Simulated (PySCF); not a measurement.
# Aluminum, di-μ-chlorotetrachlorodi- (Al2Cl6): geometry, electronic excitations

Aim: predict the electronic excitations of Aluminum, di-μ-chlorotetrachlorodi- (Al2Cl6) (`[Cl][Al-]1([Cl])[Cl+][Al-]([Cl])([Cl])[Cl+]1`).

Computed with PySCF 2.14.0, with density-fitted response routines of our own, on a single molecule in the gas phase. Atoms count from 0, in the outputs and in this text.

**Experimental background.**

NIST CCCBDB Release 22 (SRD 101), experimental polarizabilities reports, for the gas: polarisability 17.886 Å³.

The results are compared with them further down.

## (1) Starting geometry

8 atoms, charge 0, multiplicity 1; geometry from: GFN2-xTB.

Bonds of the start (Å): Cl0–Al1 2.03, Al1–Cl2 2.03, Al1–Cl3 2.25, Cl3–Al4 2.25, Al4–Cl5 2.03, Al4–Cl6 2.03, Al4–Cl7 2.25, Cl7–Al1 2.25.

## (2) Relaxing the molecule at PBE0-D3(BJ)/def2-SVP

The job: settings as JSON, then the geometry in Å.

```
{"job": {"xc": "PBE0", "basis": "def2-SVP", "d3": "d3bj", "grid": 1, "kind": "geom"}, "charge": 0, "multiplicity": 1}
Cl    -1.547536    -2.649148     0.153580
Al    -1.489061    -0.623475     0.154417
Cl    -2.978316     0.742495     0.307373
Cl    -0.151416     0.016398    -1.535489
Al     1.494642     0.630832    -0.133775
Cl     1.575094     2.655768    -0.137564
Cl     2.971770    -0.748817    -0.283224
Cl     0.152009     0.004179     1.556446
```

Standard output:

```text
step   0  E = -3244.39241527  max force = 0.022949
step   1  E = -3244.40093391  max force = 0.006055
step   2  E = -3244.40134156  max force = 0.002628
step   3  E = -3244.40144231  max force = 0.001090
step   4  E = -3244.40143568  max force = 0.001236
step   5  E = -3244.40144338  max force = 0.000920
step   6  E = -3244.40144910  max force = 0.000609
step   7  E = -3244.40145183  max force = 0.000300
optimisation converged
```

It took 2.2 min on 1 thread, shared host.

Relaxation path:

```tsv
step	energy from step 0 (eV)	largest force component (eV/Å)
0	0.0000	1.1801
1	-0.2318	0.3114
2	-0.2429	0.1351
3	-0.2456	0.0561
4	-0.2455	0.0636
5	-0.2457	0.0473
6	-0.2458	0.0313
7	-0.2459	0.0154
```

Close pairs (by a distance rule), those that changed most:

```tsv
bond	before (Å)	after (Å)	change (Å)
Cl0–Al1	2.027	2.082	+0.056
Al4–Cl5	2.027	2.082	+0.056
Al1–Cl2	2.027	2.081	+0.055
Al4–Cl6	2.027	2.081	+0.054
Cl3–Al4	2.248	2.279	+0.031
Al1–Cl7	2.248	2.279	+0.031
Al4–Cl7	2.248	2.276	+0.029
Al1–Cl3	2.248	2.276	+0.028
```

The next job starts from the end point, and lists it.

```tsv
at the end point	value
point group (found at 0.08 Å tolerance)	D2h
rotational constants (GHz, main isotopes)	0.771, 0.403, 0.328
dipole moment (D)	0.01
```

## (3) Excited states and response: PBE0/aug-cc-pVDZ

The job: settings as JSON, then the geometry in Å.

```
{"job": {"kind": "uv", "xc": "PBE0", "basis": "aug-cc-pVDZ"}, "charge": 0, "multiplicity": 1}
Cl    -1.748615    -2.643995     0.077304
Al    -1.495398    -0.577296     0.047442
Cl    -3.074505     0.778097     0.083066
Cl    -0.051321    -0.010283    -1.618539
Al     1.477654     0.589632    -0.038869
Cl     1.743454     2.654689    -0.071239
Cl     3.048504    -0.775103    -0.071776
Cl     0.030595     0.030302     1.627043
```

Method: TDDFT PBE0/aug-cc-pVDZ, vertical, gas phase, core orbitals frozen in the response.

Standard output:

```text
coarse grid: 12992 points
cycle   1  E = -3245.2921838528  dE =  8.652e-01  |g| = 4.902e-01  |ddm| = 5.721e+00
cycle   2  E = -3245.2549889003  dE =  3.719e-02  |g| = 6.158e-01  |ddm| = 3.497e+00
cycle   3  E = -3245.3691498305  dE = -1.142e-01  |g| = 5.735e-02  |ddm| = 1.732e+00
cycle   4  E = -3245.3700792492  dE = -9.294e-04  |g| = 1.214e-02  |ddm| = 1.308e-01
cycle   5  E = -3245.3701224083  dE = -4.316e-05  |g| = 1.803e-03  |ddm| = 3.368e-02
cycle   6  E = -3245.3701232175  dE = -8.092e-07  |g| = 7.454e-04  |ddm| = 5.732e-03
final grid: 94256 points
cycle   7  E = -3245.4265645976  dE = -1.145e-05  |g| = 2.002e-03  |ddm| = 5.916e-02
cycle   8  E = -3245.4265650525  dE = -4.548e-07  |g| = 1.613e-03  |ddm| = 9.490e-03
cycle   9  E = -3245.4265657556  dE = -7.031e-07  |g| = 2.016e-04  |ddm| = 4.178e-03
cycle  10  E = -3245.4265657681  dE = -1.248e-08  |g| = 5.841e-05  |ddm| = 7.328e-04
cycle  11  E = -3245.4265657691  dE = -9.732e-10  |g| = 1.528e-05  |ddm| = 1.081e-04
converged SCF energy = -3245.4265657691

Static polarisability (au): isotropic 121.829, principal 103.753 126.324 135.411

Singlet excitations
state   eV       nm        f      main configurations
  1   7.0074    176.9   0.01007   H->L 0.89, H-1->L+1 0.08
  2   7.0879    174.9   0.00000   H-1->L 0.81, H->L+1 0.16
  3   7.0948    174.8   0.00000   H-2->L 0.90
  4   7.2408    171.2   0.00000   H-4->L 0.78, H-2->L+1 0.19
  5   7.2796    170.3   0.00000   H-3->L 0.91
  6   7.4936    165.5   0.17498   H-5->L 0.88, H-6->L+1 0.08
  7   7.5678    163.8   0.00001   H-6->L 0.84, H-5->L+1 0.12
  8   7.6238    162.6   0.12832   H-7->L 0.75, H-3->L+1 0.21
  9   7.6804    161.4   0.00000   H->L+1 0.79, H-1->L 0.15
 10   7.6910    161.2   0.00000   H->L+2 0.91

Triplet excitations (Tamm-Dancoff, eV): 6.7451 6.7996 6.8545 6.9665
```

Wall time 63 s (1 thread, shared host).

Frontier orbitals and where they lie:

```tsv
orbital	eV	atoms
HOMO−3	-9.81	Cl0 25 %, Cl6 22 %, Cl5 20 %
HOMO−2	-9.62	Cl6 23 %, Cl2 23 %, Cl0 20 %
HOMO−1	-9.60	Cl6 24 %, Cl2 24 %, Cl0 24 %
HOMO	-9.51	Cl6 23 %, Cl2 23 %, Cl0 22 %
LUMO	-1.35	Al1 27 %, Al4 27 %, Cl3 9 %
LUMO+1	-0.77	Cl3 21 %, Cl7 21 %, Al4 16 %
LUMO+2	-0.64	Al1 27 %, Al4 27 %, Cl7 10 %
```

With each of the 10 states as a Gaussian band of 0.4 eV half-width at 1/e, the curve within the window shown has maxima at 164 nm (ε 12,000) L/(mol cm). Beyond the last state computed it falls off for lack of states. The curve at chosen wavelengths:

```tsv
nm	ε (L/mol/cm)
155	3747
157	6010
158	7246
160	9604
161	10582
163	11830
164	12030
166	11564
167	10955
169	9228
170	8223
172	6193
173	5248
175	3620
176	2955
178	1921
179	1535
181	969
182	767
184	481
185	380
187	237
188	186
190	114
191	89
193	53
```

Ground-state properties from the same run:

```tsv
property	computed	measured
dipole moment (D)	0.01	–
polarisability (Å³)	18.05	17.89
HOMO–LUMO gap (eV)	8.15	–
−ε(HOMO) (eV)	9.51	–
```

Measured: gas; NIST CCCBDB Release 22 (SRD 101), experimental polarizabilities.

## (4) Ultraviolet spectrum: PBE0/6-31+G*

Settings changed since step 3:

```diff
@@ -1,2 +1,2 @@
-{"job": {"kind": "uv", "xc": "PBE0", "basis": "aug-cc-pVDZ"}, "charge": 0, "multiplicity": 1}
+{"job": {"kind": "uv", "xc": "PBE0", "basis": "6-31+G*"}, "charge": 0, "multiplicity": 1}
 Cl    -1.748615    -2.643995     0.077304
```

Level: TDDFT PBE0/6-31+G*, vertical, gas phase, core orbitals frozen in the response.

Standard output:

```text
coarse grid: 12992 points
cycle   1  E = -3245.2546067776  dE =  8.484e-01  |g| = 5.029e-01  |ddm| = 3.681e+00
cycle   2  E = -3245.2202892542  dE =  3.432e-02  |g| = 6.214e-01  |ddm| = 2.364e+00
cycle   3  E = -3245.3397376943  dE = -1.194e-01  |g| = 4.378e-02  |ddm| = 1.477e+00
cycle   4  E = -3245.3402578081  dE = -5.201e-04  |g| = 1.027e-02  |ddm| = 1.276e-01
cycle   5  E = -3245.3402886308  dE = -3.082e-05  |g| = 1.191e-03  |ddm| = 2.757e-02
cycle   6  E = -3245.3402889941  dE = -3.633e-07  |g| = 5.158e-04  |ddm| = 3.609e-03
final grid: 94256 points
cycle   7  E = -3245.2488146495  dE = -1.236e-05  |g| = 2.021e-03  |ddm| = 5.643e-02
cycle   8  E = -3245.2488152905  dE = -6.411e-07  |g| = 1.501e-03  |ddm| = 5.703e-03
cycle   9  E = -3245.2488159195  dE = -6.290e-07  |g| = 1.546e-04  |ddm| = 2.677e-03
cycle  10  E = -3245.2488159264  dE = -6.889e-09  |g| = 6.475e-05  |ddm| = 5.434e-04
cycle  11  E = -3245.2488159276  dE = -1.227e-09  |g| = 6.174e-06  |ddm| = 1.671e-04
cycle  12  E = -3245.2488159276  dE = -8.185e-12  |g| = 3.023e-06  |ddm| = 2.377e-05
converged SCF energy = -3245.2488159276

Static polarisability (au): isotropic 105.869, principal 85.852 115.139 116.616

Singlet excitations
state   eV       nm        f      main configurations
  1   7.0063    177.0   0.01161   H->L 0.89, H-1->L+1 0.09
  2   7.0830    175.0   0.00000   H-1->L 0.80, H->L+1 0.17
  3   7.1066    174.5   0.00000   H-2->L 0.90
  4   7.2417    171.2   0.00000   H-3->L 0.77, H-2->L+1 0.20
  5   7.3055    169.7   0.00000   H-4->L 0.91
  6   7.5141    165.0   0.18821   H-5->L 0.87, H-6->L+1 0.09
  7   7.5889    163.4   0.00001   H-6->L 0.83, H-5->L+1 0.13
  8   7.6368    162.4   0.13595   H-7->L 0.73, H-4->L+1 0.23
  9   7.6711    161.6   0.00000   H->L+1 0.80, H-1->L 0.17
 10   7.7586    159.8   0.00000   H->L+2 0.94

Triplet excitations (Tamm-Dancoff, eV): 6.7425 6.7960 6.8595 6.9635
```

Wall time 38 s (1 thread, shared host).

Key values: HOMO -9.58 eV, LUMO -1.43 eV; lowest singlet 7.01 eV.

## (5) Run by run: electronic excitations

Excitations and ground-state properties, with basis size and wall time:

```tsv
run	lowest singlet (eV)	brightest (eV)	f	gap (eV)	α (Å³)	μ (D)	functions	time
PBE0/aug-cc-pVDZ	7.01	7.49	0.175	8.15	18.05	0.01	216	63 s
PBE0/6-31+G*	7.01	7.51	0.188	8.16	15.69	0.01	176	38 s
```

Measured polarisability: 17.89 Å³ (gas; NIST CCCBDB Release 22 (SRD 101), experimental polarizabilities).

## (6) Results

| quantity | value |
| --- | --- |
| point group | D2h |
| rotational constants (main isotopes) | 0.77, 0.40, 0.33 GHz |
| lowest singlet (PBE0/aug-cc-pVDZ) | 7.01 eV (177 nm), f = 0.010 |
| brightest single state of those computed | state 6, 7.49 eV, f = 0.175 |
| lowest triplet | 6.75 eV |
| range of the lowest singlet | 7.01 to 7.01 eV |

**Reading.** Relaxing lowered the energy by 0.246 eV in 7 steps; the close pair that moved most is Cl0–Al1, from 2.027 to 2.082 Å. The first singlet state (HOMO→LUMO 0.89, HOMO−1→LUMO+1 0.08) lies at 7.01 eV and is weak; of the 10 states computed, the strongest absorption comes from state 6 at 7.49 eV. The lowest triplet lies 0.26 eV below the lowest singlet (triplets in Tamm-Dancoff, singlets in full TDDFT). The polarisability is 1 % above the measured 17.89 Å³.
